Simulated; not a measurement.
# AlGaO (triplet): PBE, r2SCAN, PBE0, B3LYP, r2SCANh over vertical spin and charge gaps and displaced geometries, cc-pVDZ, part 2 of 3

Gaussian basis; cc-pVDZ, all electrons in the functionals.

### 16 PBE0, charge 0, triplet

Contents of in.yaml:

```yaml
crystal:
  periodic: [false, false, false]
  atoms:
    - {symbol: Al, position_ang: [0.000000, 0.000000, 1.730700]}
    - {symbol: O, position_ang: [0.000000, 0.000000, 0.035000]}
    - {symbol: Ga, position_ang: [0.000000, 0.000000, -1.765700]}
basis:
  gaussian: {orbitals: cc-pVDZ}
magnetization: {spin_polarized: true, initial_magnetization: 2}
hamiltonian: {xc: {name: PBE0}}
output: {forces: true, orbitals: {seedname: orbitals}}
```

Command:

```sh
$ dft run in.yaml --threads 1 --pin off --events-out ev --progress --plain --max-ram 2393MiB
```

The log of the run:

```text
Functional definition: PBE0
  name "PBE0"
  cite "Adamo & Barone, J. Chem. Phys. 110, 6158 (1999) doi:10.1063/1.478522"
  cite "Perdew, Burke & Ernzerhof, Phys. Rev. Lett. 77, 3865 (1996) doi:10.1103/PhysRevLett.77.3865"
  parent pbe
  parameter a = 0.25
  parameter kappa = 0.804
  parameter beta = 0.06672455060314922
  exchange = (1 - a)*pbe_x(kappa = kappa, mu = beta*pi^2/3) + a*exact_x
  correlation = pbe_c(beta = beta)
633 factors; integrals over basis functions are off by at most 5.7e-4 eV
mean field evaluation 1: about -60999.1363 eV, gradient 4.3e1 eV
mean field evaluation 2: about -60885.9970 eV, gradient 1.3e2 eV
mean field evaluation 4: about -61006.9995 eV, gradient 6.7e0 eV
mean field evaluation 8: about -61007.6186 eV, gradient 1.1e0 eV
mean field evaluation 16: about -61007.9567 eV, gradient 3.5e-4 eV
mean field evaluation 32: about -61007.9567 eV, gradient 8.2e-6 eV
mean field -61007.95673353 eV, -2242.0010572789 hartree, gradient 8.2e-6 eV, S^2 2.002026; 1 other end points of the search recorded, 0 dependent functions left out
the calculation of the forces begins
reference -61007.95675740 eV, -2242.0010581561 hartree; 27, 25 occupied and 32, 34 virtual orbitals, 633 factors
Total energy: -61007.95675740 eV, -2242.0010581561 hartree
Atom 0 at     0.000000     0.000000     1.730700 Å, force    -0.000000    -0.000000     1.125682 eV/Å
Atom 1 at     0.000000     0.000000     0.035000 Å, force     0.000000     0.000000    -0.728570 eV/Å
Atom 2 at     0.000000     0.000000    -1.765700 Å, force    -0.000000    -0.000000    -0.397113 eV/Å
Dipole moment:     0.000000    -0.000000    -0.083016 e Å
```

Wall time 6 s (1 thread of Arm Neoverse V2, shared host).

From the report: ⟨S²⟩ of the determinant 2.002 (pure triplet: 2.00).

### 17 PBE0, charge 0, singlet

Edit in.yaml of step 16 so:

```diff
@@ -8,3 +8,2 @@
   gaussian: {orbitals: cc-pVDZ}
-magnetization: {spin_polarized: true, initial_magnetization: 2}
 hamiltonian: {xc: {name: PBE0}}
```

Launched as before.

The log of the run, cut to the lines that bear on the results:

```text
Functional definition: PBE0
  name "PBE0"
  cite "Adamo & Barone, J. Chem. Phys. 110, 6158 (1999) doi:10.1063/1.478522"
  cite "Perdew, Burke & Ernzerhof, Phys. Rev. Lett. 77, 3865 (1996) doi:10.1103/PhysRevLett.77.3865"
  parent pbe
[...]
633 factors; integrals over basis functions are off by at most 5.7e-4 eV
[...]
reference -61010.88203844 eV, -2242.1085602514 hartree; 26, 26 occupied and 33, 33 virtual orbitals, 633 factors
Total energy: -61010.88203844 eV, -2242.1085602514 hartree
Atom 0 at     0.000000     0.000000     1.730700 Å, force    -0.000000    -0.000000     1.147537 eV/Å
Atom 1 at     0.000000     0.000000     0.035000 Å, force     0.000000     0.000000    -0.524715 eV/Å
Atom 2 at     0.000000     0.000000    -1.765700 Å, force    -0.000000    -0.000000    -0.622822 eV/Å
Dipole moment:     0.000000    -0.000000    -0.181912 e Å
```

Run time: 2.1 s. Hardware: 1 thread of Arm Neoverse V2, shared host.

From charge 0, triplet: -2.925 eV.

### 18 PBE0, charge 0, quintet

Edit in.yaml of step 17 so:

```diff
@@ -8,3 +8,4 @@
   gaussian: {orbitals: cc-pVDZ}
+magnetization: {spin_polarized: true, initial_magnetization: 4}
 hamiltonian: {xc: {name: PBE0}}
-output: {forces: true, orbitals: {seedname: orbitals}}
+output: {orbitals: {seedname: orbitals}}
```

The command is unchanged.

The log of the run, cut to the lines that bear on the results:

```text
Functional definition: PBE0
  name "PBE0"
  cite "Adamo & Barone, J. Chem. Phys. 110, 6158 (1999) doi:10.1063/1.478522"
  cite "Perdew, Burke & Ernzerhof, Phys. Rev. Lett. 77, 3865 (1996) doi:10.1103/PhysRevLett.77.3865"
  parent pbe
[...]
633 factors; integrals over basis functions are off by at most 5.7e-4 eV
[...]
mean field -61004.21699763 eV, -2241.8636245193 hartree, gradient 1.8e-5 eV, S^2 6.010514; 7 other end points of the search recorded, 0 dependent functions left out
reference -61004.21702154 eV, -2241.8636253982 hartree; 28, 24 occupied and 31, 35 virtual orbitals, 633 factors
Total energy: -61004.21702154 eV, -2241.8636253982 hartree
```

Wall time 9.5 s (1 thread of Arm Neoverse V2, shared host).

From the report: ⟨S²⟩ of the determinant 6.011 (pure quintet: 6.00).

From charge 0, triplet: +3.740 eV.

Orbitals, density, ELF and potential are computed afterwards from the orbital file.

Frontier orbitals at PBE0/cc-pVDZ (alpha spin), with the share of their density that lies nearest to each atom:

```tsv
orbital	energy (eV)	lies on
HOMO-1	-3.70	Ga3 77 %; Al1 15 %; O2 8 %
HOMO	-3.64	Al1 76 %; Ga3 18 %; O2 6 %
LUMO	-1.86	Ga3 68 %; O2 18 %; Al1 14 %
```

ELF in a plane through or near 3 of the atoms.

Values, 10 rows by 14 columns:
```
0.00 0.02 0.23 0.51 0.58 0.37 0.02 0.00 0.00 0.01 0.02 0.01 0.00 0.00
0.00 0.13 0.68 0.87 0.87 0.49 0.02 0.01 0.02 0.08 0.13 0.08 0.02 0.00
0.01 0.23 0.82 0.91 0.80 0.42 0.07 0.15 0.13 0.17 0.29 0.22 0.07 0.01
0.01 0.22 0.71 0.48 0.25 0.23 0.48 0.69 0.48 0.11 0.18 0.45 0.20 0.02
0.01 0.11 0.32 0.19 0.67 0.19 0.79 0.71 0.42 0.55 0.49 0.37 0.31 0.04
0.00 0.08 0.25 0.26 0.34 0.30 0.75 0.19 0.34 0.77 0.77 0.31 0.34 0.04
0.01 0.16 0.49 0.25 0.29 0.15 0.69 0.83 0.51 0.08 0.09 0.45 0.26 0.03
0.01 0.25 0.82 0.77 0.54 0.32 0.23 0.42 0.31 0.21 0.34 0.34 0.13 0.01
0.01 0.20 0.79 0.92 0.87 0.45 0.04 0.07 0.07 0.14 0.24 0.16 0.05 0.01
0.00 0.06 0.48 0.75 0.78 0.49 0.02 0.00 0.00 0.03 0.06 0.03 0.01 0.00
```
The map spans 8.7 Å across and 5.2 Å up, centred on the molecule. Atoms in the plane (x, y in Å): Al1 (1.7, 0.0), O2 (0.0, 0.0), Ga3 (-1.8, 0.0).

On the surface of density 0.002 e/bohr³ the electrostatic potential runs from -0.53 V near O2 to 1.72 V near Al1.

The spin density lies nearest to Al1 47 %; Ga3 46 %; O2 6 %.

### 19 PBE0, charge 1, doublet

Edit in.yaml of step 18 so:

```diff
@@ -8,3 +8,4 @@
   gaussian: {orbitals: cc-pVDZ}
-magnetization: {spin_polarized: true, initial_magnetization: 4}
+total_charge: 1
+magnetization: {spin_polarized: true, initial_magnetization: 1}
 hamiltonian: {xc: {name: PBE0}}
```

Same command.

The log of the run, cut to the lines that bear on the results:

```text
Functional definition: PBE0
  name "PBE0"
  cite "Adamo & Barone, J. Chem. Phys. 110, 6158 (1999) doi:10.1063/1.478522"
  cite "Perdew, Burke & Ernzerhof, Phys. Rev. Lett. 77, 3865 (1996) doi:10.1103/PhysRevLett.77.3865"
  parent pbe
[...]
633 factors; integrals over basis functions are off by at most 5.7e-4 eV
[...]
mean field -61002.88264309 eV, -2241.8145878947 hartree, gradient 8.6e-5 eV, S^2 0.757972; 0 other end points of the search recorded, 0 dependent functions left out
reference -61002.88266928 eV, -2241.8145888569 hartree; 26, 25 occupied and 33, 34 virtual orbitals, 633 factors
Total energy: -61002.88266928 eV, -2241.8145888569 hartree
```

It took 3.1 s on 1 thread of Arm Neoverse V2, shared host.

From the report: ⟨S²⟩ of the determinant 0.758 (pure doublet: 0.75).

From charge 0, triplet: +5.074 eV.

### 20 PBE0, charge 1, quartet

Edit in.yaml of step 19 so:

```diff
@@ -9,4 +9,4 @@
 total_charge: 1
-magnetization: {spin_polarized: true, initial_magnetization: 1}
+magnetization: {spin_polarized: true, initial_magnetization: 3}
 hamiltonian: {xc: {name: PBE0}}
-output: {orbitals: {seedname: orbitals}}
+output: {forces: true, orbitals: {seedname: orbitals}}
```

Launched as before.

The log of the run:

```text
Functional definition: PBE0
  name "PBE0"
  cite "Adamo & Barone, J. Chem. Phys. 110, 6158 (1999) doi:10.1063/1.478522"
  cite "Perdew, Burke & Ernzerhof, Phys. Rev. Lett. 77, 3865 (1996) doi:10.1103/PhysRevLett.77.3865"
  parent pbe
  parameter a = 0.25
  parameter kappa = 0.804
  parameter beta = 0.06672455060314922
  exchange = (1 - a)*pbe_x(kappa = kappa, mu = beta*pi^2/3) + a*exact_x
  correlation = pbe_c(beta = beta)
633 factors; integrals over basis functions are off by at most 5.7e-4 eV
mean field evaluation 1: about -60974.2583 eV, gradient 7.6e1 eV
mean field evaluation 2: about -60798.1037 eV, gradient 1.4e2 eV
mean field evaluation 4: about -60995.6380 eV, gradient 1.6e1 eV
mean field evaluation 8: about -60998.8255 eV, gradient 1.4e0 eV
mean field evaluation 16: about -60998.8897 eV, gradient 7.1e-4 eV
mean field evaluation 32: about -60998.8296 eV, gradient 1.0e0 eV
mean field -60998.88966771 eV, -2241.6678487560 hartree, gradient 8.5e-6 eV, S^2 3.759645; 2 other end points of the search recorded, 0 dependent functions left out
the calculation of the forces begins
reference -60998.88969580 eV, -2241.6678497884 hartree; 27, 24 occupied and 32, 35 virtual orbitals, 633 factors
Total energy: -60998.88969580 eV, -2241.6678497884 hartree
Atom 0 at     0.000000     0.000000     1.730700 Å, force    -0.000000    -0.000000     0.147850 eV/Å
Atom 1 at     0.000000     0.000000     0.035000 Å, force     0.000000     0.000000    -0.775919 eV/Å
Atom 2 at     0.000000     0.000000    -1.765700 Å, force    -0.000000    -0.000000     0.628069 eV/Å
Dipole moment:     0.000000     0.000000     0.730347 e Å
```

Run time: 5.5 s. Hardware: 1 thread of Arm Neoverse V2, shared host.

From the report: ⟨S²⟩ of the determinant 3.760 (pure quartet: 3.75).

From charge 0, triplet: +9.067 eV.

### 21 PBE0, displaced geometry v1

Contents of in.yaml:

```yaml
crystal:
  periodic: [false, false, false]
  atoms:
    - {symbol: Al, position_ang: [-0.015433, -0.009008, 1.752340]}
    - {symbol: O, position_ang: [-0.016266, -0.025151, 0.045487]}
    - {symbol: Ga, position_ang: [0.031698, 0.034159, -1.797827]}
basis:
  gaussian: {orbitals: cc-pVDZ}
magnetization: {spin_polarized: true, initial_magnetization: 2}
hamiltonian: {xc: {name: PBE0}}
output: {forces: true, orbitals: {seedname: orbitals}}
```

Launched as before.

The log of the run:

```text
Functional definition: PBE0
  name "PBE0"
  cite "Adamo & Barone, J. Chem. Phys. 110, 6158 (1999) doi:10.1063/1.478522"
  cite "Perdew, Burke & Ernzerhof, Phys. Rev. Lett. 77, 3865 (1996) doi:10.1103/PhysRevLett.77.3865"
  parent pbe
  parameter a = 0.25
  parameter kappa = 0.804
  parameter beta = 0.06672455060314922
  exchange = (1 - a)*pbe_x(kappa = kappa, mu = beta*pi^2/3) + a*exact_x
  correlation = pbe_c(beta = beta)
633 factors; integrals over basis functions are off by at most 6.0e-4 eV
mean field evaluation 1: about -60998.5995 eV, gradient 4.3e1 eV
mean field evaluation 2: about -60873.0403 eV, gradient 1.3e2 eV
mean field evaluation 4: about -61006.9277 eV, gradient 7.1e0 eV
mean field evaluation 8: about -61007.5717 eV, gradient 9.7e-1 eV
mean field evaluation 16: about -61007.9644 eV, gradient 5.3e-3 eV
mean field evaluation 32: about -61007.9644 eV, gradient 1.2e-4 eV
mean field evaluation 64: about -61007.5205 eV, gradient 4.1e-2 eV
mean field evaluation 96: about -61007.1296 eV, gradient 4.8e0 eV
mean field -61007.96450005 eV, -2242.0013426931 hartree, gradient 1.3e-10 eV, S^2 2.002155; 8 other end points of the search recorded, 0 dependent functions left out
the calculation of the forces begins
reference -61007.96452397 eV, -2242.0013435721 hartree; 27, 25 occupied and 32, 34 virtual orbitals, 633 factors
Total energy: -61007.96452397 eV, -2242.0013435721 hartree
Atom 0 at    -0.015433    -0.009008     1.752340 Å, force    -0.003774     0.000249     0.710603 eV/Å
Atom 1 at    -0.016266    -0.025151     0.045487 Å, force     0.019594     0.020588    -1.171975 eV/Å
Atom 2 at     0.031698     0.034159    -1.797827 Å, force    -0.015821    -0.020837     0.461372 eV/Å
Dipole moment:     0.008923     0.012967    -0.120425 e Å
```

It took 56 s on 1 thread of Arm Neoverse V2, shared host.

From the report: ⟨S²⟩ of the determinant 2.002 (pure triplet: 2.00).

From charge 0, triplet: -0.008 eV.

### 22 PBE0, displaced geometry v2

Contents of in.yaml:

```yaml
crystal:
  periodic: [false, false, false]
  atoms:
    - {symbol: Al, position_ang: [0.084376, 0.005225, 1.725698]}
    - {symbol: O, position_ang: [-0.080498, 0.013599, 0.041591]}
    - {symbol: Ga, position_ang: [-0.003878, -0.018825, -1.767289]}
basis:
  gaussian: {orbitals: cc-pVDZ}
magnetization: {spin_polarized: true, initial_magnetization: 2}
hamiltonian: {xc: {name: PBE0}}
output: {forces: true, orbitals: {seedname: orbitals}}
```

Same command.

The log of the run:

```text
Functional definition: PBE0
  name "PBE0"
  cite "Adamo & Barone, J. Chem. Phys. 110, 6158 (1999) doi:10.1063/1.478522"
  cite "Perdew, Burke & Ernzerhof, Phys. Rev. Lett. 77, 3865 (1996) doi:10.1103/PhysRevLett.77.3865"
  parent pbe
  parameter a = 0.25
  parameter kappa = 0.804
  parameter beta = 0.06672455060314922
  exchange = (1 - a)*pbe_x(kappa = kappa, mu = beta*pi^2/3) + a*exact_x
  correlation = pbe_c(beta = beta)
633 factors; integrals over basis functions are off by at most 5.7e-4 eV
mean field evaluation 1: about -60999.1043 eV, gradient 4.3e1 eV
mean field evaluation 2: about -60887.2960 eV, gradient 1.3e2 eV
mean field evaluation 4: about -60999.9356 eV, gradient 2.2e1 eV
mean field evaluation 8: about -61007.7018 eV, gradient 1.6e0 eV
mean field evaluation 16: about -61007.9516 eV, gradient 6.1e-2 eV
mean field evaluation 32: about -61007.9518 eV, gradient 3.5e-6 eV
mean field evaluation 64: about -61007.7822 eV, gradient 2.6e0 eV
mean field -61007.95253352 eV, -2242.0009029315 hartree, gradient 1.4e-10 eV, S^2 2.002031; 6 other end points of the search recorded, 0 dependent functions left out
the calculation of the forces begins
reference -61007.95255739 eV, -2242.0009038087 hartree; 27, 25 occupied and 32, 34 virtual orbitals, 633 factors
Total energy: -61007.95255739 eV, -2242.0009038087 hartree
Atom 0 at     0.084376     0.005225     1.725698 Å, force     0.092652    -0.001806     1.209809 eV/Å
Atom 1 at    -0.080498     0.013599     0.041591 Å, force    -0.077365     0.001578    -1.003858 eV/Å
Atom 2 at    -0.003878    -0.018825    -1.767289 Å, force    -0.015286     0.000228    -0.205952 eV/Å
Dipole moment:     0.033091    -0.006453    -0.095428 e Å
```

Wall time 38 s (1 thread of Arm Neoverse V2, shared host).

From the report: ⟨S²⟩ of the determinant 2.002 (pure triplet: 2.00).

From charge 0, triplet: +0.004 eV.

### 23 B3LYP, charge 0, triplet

Contents of in.yaml:

```yaml
crystal:
  periodic: [false, false, false]
  atoms:
    - {symbol: Al, position_ang: [0.000000, 0.000000, 1.730700]}
    - {symbol: O, position_ang: [0.000000, 0.000000, 0.035000]}
    - {symbol: Ga, position_ang: [0.000000, 0.000000, -1.765700]}
basis:
  gaussian: {orbitals: cc-pVDZ}
magnetization: {spin_polarized: true, initial_magnetization: 2}
hamiltonian: {xc: {name: B3LYP}}
```

The command is unchanged.

The log of the run, cut to the lines that bear on the results:

```text
Functional definition: B3LYP
  name "B3LYP"
  cite "Stephens, Devlin, Chabalowski & Frisch, J. Phys. Chem. 98, 11623 (1994) doi:10.1021/j100096a001"
  cite "Becke, Phys. Rev. A 38, 3098 (1988) doi:10.1103/PhysRevA.38.3098"
  cite "Lee, Yang & Parr, Phys. Rev. B 37, 785 (1988) doi:10.1103/PhysRevB.37.785"
  cite "Vosko, Wilk & Nusair, Can. J. Phys. 58, 1200 (1980) doi:10.1139/p80-159"
[...]
633 factors; integrals over basis functions are off by at most 5.7e-4 eV
[...]
mean field -61022.03453261 eV, -2242.5184068529 hartree, gradient 1.5e-5 eV, S^2 2.001898; 5 other end points of the search recorded, 0 dependent functions left out
reference -61022.03472350 eV, -2242.5184138678 hartree; 27, 25 occupied and 32, 34 virtual orbitals, 633 factors
Total energy: -61022.03472350 eV, -2242.5184138678 hartree
```

Wall time 13 s (1 thread of Arm Neoverse V2, shared host).

From the report: ⟨S²⟩ of the determinant 2.002 (pure triplet: 2.00).

### 24 B3LYP, charge 0, singlet

Edit in.yaml of step 23 so:

```diff
@@ -8,3 +8,2 @@
   gaussian: {orbitals: cc-pVDZ}
-magnetization: {spin_polarized: true, initial_magnetization: 2}
 hamiltonian: {xc: {name: B3LYP}}
```

Launched as before.

The log of the run, cut to the lines that bear on the results:

```text
Functional definition: B3LYP
  name "B3LYP"
  cite "Stephens, Devlin, Chabalowski & Frisch, J. Phys. Chem. 98, 11623 (1994) doi:10.1021/j100096a001"
  cite "Becke, Phys. Rev. A 38, 3098 (1988) doi:10.1103/PhysRevA.38.3098"
  cite "Lee, Yang & Parr, Phys. Rev. B 37, 785 (1988) doi:10.1103/PhysRevB.37.785"
  cite "Vosko, Wilk & Nusair, Can. J. Phys. 58, 1200 (1980) doi:10.1139/p80-159"
[...]
633 factors; integrals over basis functions are off by at most 5.7e-4 eV
[...]
mean field -61025.16009578 eV, -2242.6332691808 hartree, gradient 1.4e-5 eV, S^2 0.000000; 0 other end points of the search recorded, 0 dependent functions left out
reference -61025.16029088 eV, -2242.6332763506 hartree; 26, 26 occupied and 33, 33 virtual orbitals, 633 factors
Total energy: -61025.16029088 eV, -2242.6332763506 hartree
```

Run time: 1.7 s. Hardware: 1 thread of Arm Neoverse V2, shared host.

From charge 0, triplet: -3.126 eV.

### 25 B3LYP, charge 0, quintet

Edit in.yaml of step 24 so:

```diff
@@ -8,2 +8,3 @@
   gaussian: {orbitals: cc-pVDZ}
+magnetization: {spin_polarized: true, initial_magnetization: 4}
 hamiltonian: {xc: {name: B3LYP}}
```

The command is unchanged.

The log of the run, cut to the lines that bear on the results:

```text
Functional definition: B3LYP
  name "B3LYP"
  cite "Stephens, Devlin, Chabalowski & Frisch, J. Phys. Chem. 98, 11623 (1994) doi:10.1021/j100096a001"
  cite "Becke, Phys. Rev. A 38, 3098 (1988) doi:10.1103/PhysRevA.38.3098"
  cite "Lee, Yang & Parr, Phys. Rev. B 37, 785 (1988) doi:10.1103/PhysRevB.37.785"
  cite "Vosko, Wilk & Nusair, Can. J. Phys. 58, 1200 (1980) doi:10.1139/p80-159"
[...]
633 factors; integrals over basis functions are off by at most 5.7e-4 eV
[...]
mean field -61018.00351259 eV, -2242.3702695994 hartree, gradient 1.1e-5 eV, S^2 6.007539; 9 other end points of the search recorded, 0 dependent functions left out
reference -61018.00369611 eV, -2242.3702763437 hartree; 28, 24 occupied and 31, 35 virtual orbitals, 633 factors
Total energy: -61018.00369611 eV, -2242.3702763437 hartree
```

Wall time 17 s (1 thread of Arm Neoverse V2, shared host).

From the report: ⟨S²⟩ of the determinant 6.008 (pure quintet: 6.00).

From charge 0, triplet: +4.031 eV.

### 26 B3LYP, charge 1, doublet

Edit in.yaml of step 25 so:

```diff
@@ -8,3 +8,4 @@
   gaussian: {orbitals: cc-pVDZ}
-magnetization: {spin_polarized: true, initial_magnetization: 4}
+total_charge: 1
+magnetization: {spin_polarized: true, initial_magnetization: 1}
 hamiltonian: {xc: {name: B3LYP}}
```

The command is unchanged.

The log of the run, cut to the lines that bear on the results:

```text
Functional definition: B3LYP
  name "B3LYP"
  cite "Stephens, Devlin, Chabalowski & Frisch, J. Phys. Chem. 98, 11623 (1994) doi:10.1021/j100096a001"
  cite "Becke, Phys. Rev. A 38, 3098 (1988) doi:10.1103/PhysRevA.38.3098"
  cite "Lee, Yang & Parr, Phys. Rev. B 37, 785 (1988) doi:10.1103/PhysRevB.37.785"
  cite "Vosko, Wilk & Nusair, Can. J. Phys. 58, 1200 (1980) doi:10.1139/p80-159"
[...]
633 factors; integrals over basis functions are off by at most 5.7e-4 eV
[...]
mean field -61017.10733006 eV, -2242.3373354990 hartree, gradient 1.5e-5 eV, S^2 0.755380; 0 other end points of the search recorded, 0 dependent functions left out
reference -61017.10753402 eV, -2242.3373429945 hartree; 26, 25 occupied and 33, 34 virtual orbitals, 633 factors
Total energy: -61017.10753402 eV, -2242.3373429945 hartree
```

Wall time 3 s (1 thread of Arm Neoverse V2, shared host).

From the report: ⟨S²⟩ of the determinant 0.755 (pure doublet: 0.75).

From charge 0, triplet: +4.927 eV.

### 27 B3LYP, charge 1, quartet

Edit in.yaml of step 26 so:

```diff
@@ -9,3 +9,3 @@
 total_charge: 1
-magnetization: {spin_polarized: true, initial_magnetization: 1}
+magnetization: {spin_polarized: true, initial_magnetization: 3}
 hamiltonian: {xc: {name: B3LYP}}
```

Same command.

The log of the run, cut to the lines that bear on the results:

```text
Functional definition: B3LYP
  name "B3LYP"
  cite "Stephens, Devlin, Chabalowski & Frisch, J. Phys. Chem. 98, 11623 (1994) doi:10.1021/j100096a001"
  cite "Becke, Phys. Rev. A 38, 3098 (1988) doi:10.1103/PhysRevA.38.3098"
  cite "Lee, Yang & Parr, Phys. Rev. B 37, 785 (1988) doi:10.1103/PhysRevB.37.785"
  cite "Vosko, Wilk & Nusair, Can. J. Phys. 58, 1200 (1980) doi:10.1139/p80-159"
[...]
633 factors; integrals over basis functions are off by at most 5.7e-4 eV
[...]
mean field -61012.77789738 eV, -2242.1782317825 hartree, gradient 3.8e-5 eV, S^2 3.755736; 4 other end points of the search recorded, 0 dependent functions left out
reference -61012.77809812 eV, -2242.1782391597 hartree; 27, 24 occupied and 32, 35 virtual orbitals, 633 factors
Total energy: -61012.77809812 eV, -2242.1782391597 hartree
```

Wall time 13 s (1 thread of Arm Neoverse V2, shared host).

From the report: ⟨S²⟩ of the determinant 3.756 (pure quartet: 3.75).

From charge 0, triplet: +9.257 eV.

### 28 B3LYP, displaced geometry v1

Contents of in.yaml:

```yaml
crystal:
  periodic: [false, false, false]
  atoms:
    - {symbol: Al, position_ang: [-0.015433, -0.009008, 1.752340]}
    - {symbol: O, position_ang: [-0.016266, -0.025151, 0.045487]}
    - {symbol: Ga, position_ang: [0.031698, 0.034159, -1.797827]}
basis:
  gaussian: {orbitals: cc-pVDZ}
magnetization: {spin_polarized: true, initial_magnetization: 2}
hamiltonian: {xc: {name: B3LYP}}
```

Launched as before.

The log of the run, cut to the lines that bear on the results:

```text
Functional definition: B3LYP
  name "B3LYP"
  cite "Stephens, Devlin, Chabalowski & Frisch, J. Phys. Chem. 98, 11623 (1994) doi:10.1021/j100096a001"
  cite "Becke, Phys. Rev. A 38, 3098 (1988) doi:10.1103/PhysRevA.38.3098"
  cite "Lee, Yang & Parr, Phys. Rev. B 37, 785 (1988) doi:10.1103/PhysRevB.37.785"
  cite "Vosko, Wilk & Nusair, Can. J. Phys. 58, 1200 (1980) doi:10.1139/p80-159"
[...]
633 factors; integrals over basis functions are off by at most 6.0e-4 eV
[...]
mean field -61022.05682274 eV, -2242.5192260000 hartree, gradient 2.1e-6 eV, S^2 2.002004; 8 other end points of the search recorded, 0 dependent functions left out
reference -61022.05701406 eV, -2242.5192330308 hartree; 27, 25 occupied and 32, 34 virtual orbitals, 633 factors
Total energy: -61022.05701406 eV, -2242.5192330308 hartree
```

Run time: 54 s. Hardware: 1 thread of Arm Neoverse V2, shared host.

From the report: ⟨S²⟩ of the determinant 2.002 (pure triplet: 2.00).

From charge 0, triplet: -0.022 eV.

(Part 2 of 3 ends here.)
